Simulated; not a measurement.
**GaFe3: which structure is lowest**

2 trial structures of GaFe3 are relaxed, then compared.

Computed with an electronic-structure code (DFT PBE, scalar-relativistic, plane waves, PAW, unless a step's input says otherwise).

1 further run of the same task is left out (it didn't finish).

## (1) The structure to begin with

The structure is cubic, space group Pm-3m (No. 221). Conventional cell: a = 3.701 Å, b = 3.701 Å, c = 3.701 Å, α = 90.00°, β = 90.00°, γ = 90.00°. Ga (site symmetry m-3m) is surrounded by 12 Fe at 2.62 Å. Around Fe (site symmetry 4/mmm) lie 4 Ga at 2.62 Å and 8 Fe at 2.62 Å.

As a file:

```cif
data_structure
_symmetry_space_group_name_H-M 'Pm-3m'
_symmetry_Int_Tables_number 221
_cell_length_a 3.7010
_cell_length_b 3.7010
_cell_length_c 3.7010
_cell_angle_alpha 90.000
_cell_angle_beta 90.000
_cell_angle_gamma 90.000
_cell_volume 50.69
loop_
_atom_site_label
_atom_site_type_symbol
_atom_site_symmetry_multiplicity
_atom_site_Wyckoff_symbol
_atom_site_fract_x
_atom_site_fract_y
_atom_site_fract_z
_atom_site_occupancy
Ga1 Ga 1 a 0.00000 0.00000 0.00000 1
Fe1 Fe 3 c 0.00000 0.50000 0.50000 1
```

This is candidate A: structure reported for this formula (Pm-3m, No. 221).

## (2) Probe: one point at the start (candidate A)

input.yaml

```yaml
crystal:
  lattice:
    - [3.701, 0.0, 0.0]
    - [0.0, 3.701, 0.0]
    - [0.0, 0.0, 3.701]
  atoms:
    - { symbol: Ga, position: [0.0, 0.0, 0.0] }
    - { symbol: Fe, position: [0.0, 0.5, 0.5], spin: 4.0 }
    - { symbol: Fe, position: [0.5, 0.0, 0.5], spin: 4.0 }
    - { symbol: Fe, position: [0.5, 0.5, 0.0], spin: 4.0 }
basis:
  ecutwfc: 420
kpoints:
  mp_grid: { grid: [6, 6, 6] }
hamiltonian:
  xc: pbe
scf:
  occupations: { method: gaussian, width: 0.1 }
  lower_state_search: "off"
output:
  forces: true
  stress: true
  eigenvalues: true
  populations: true
magnetization:
  spin_polarized: true
```

Launch:

```sh
$ dft run input.yaml --threads 1 --pin off --max-ram 2560MiB --backend cpu --events-out ev --progress --plain --runs-dir out
```

Output (excerpt; [...] marks lines left out):

```text
[...]
SCF converged after 11 iterations
Magnetization: 7.0441 μB (34.0220 up, 26.9780 down)
Absolute magnetization: 7.6395 μB (∫|ρ↑−ρ↓|, with the PAW one-centre terms)
Spin contamination: 0.1633 ħ² per cell (⟨S²⟩ above its minimum at these occupations)
Per-site moments (μB) at R_I (Å): [(-0.11757918295747721, 1.0795134063332077), (2.429990239444521, 1.0795134063332077), (2.429990239444522, 1.0795134063332077), (2.4299902394445194, 1.0795134063332077)]
Free energy (F): -17224.949070 eV
[...]
E sigma→0 (E₀):  -17224.945675 eV
Entropy (-TS):   -0.006791 eV (-1.698 meV/atom)
Fermi energy:    16.258858 eV
[...]
--- Forces (eV/Å), atoms counted from 1 ---
  atom   1  Ga    -0.00000000     0.00000000    -0.00000000
  atom   2  Fe     0.00000000    -0.00000000     0.00000000
  atom   3  Fe     0.00000000    -0.00000000    -0.00000000
  atom   4  Fe     0.00000000     0.00000000    -0.00000000
[...]
--- Stress (GPa, compression-positive) ---
       -5.896771       0.000000       0.000000
       -0.000000      -5.896771      -0.000000
        0.000000       0.000000      -5.896771
  P = ⅓ Tr σ = -5.8968 GPa (-58.968 kbar)
--- Band table (eV; the first three rows and the last of 40) ---
[...]
--- Löwdin populations: 4 sites ---
  site symbol       q [e]    m [muB]
     0     Ga     13.9505    -0.3176
     1     Fe     15.5197     2.4770
     2     Fe     15.5197     2.4770
     3     Fe     15.5197     2.4770
  spilling = 0.008040 (of n_electrons = 61.000000)
```

Run time: 9.1 s. Hardware: 1 thread of Arm Neoverse V1, shared host; peak memory 0.36 GiB.

Per atom:

```csv
atom,moment in the atom's sphere (μB),Löwdin electrons
Ga1,-0.12,13.95
Fe2,2.43,15.52
Fe3,2.43,15.52
Fe4,2.43,15.52
```

The Löwdin counts miss 0.49 of the 61 electrons, which the atomic orbitals do not span, so they are no charges.

From the probe: pressure -5.9 GPa, largest force 0.00 eV/Å, gap on this mesh none (metal). Stress or forces are large, so a loose relaxation on a coarse mesh comes first.

(Continued in part 2 of 4.)
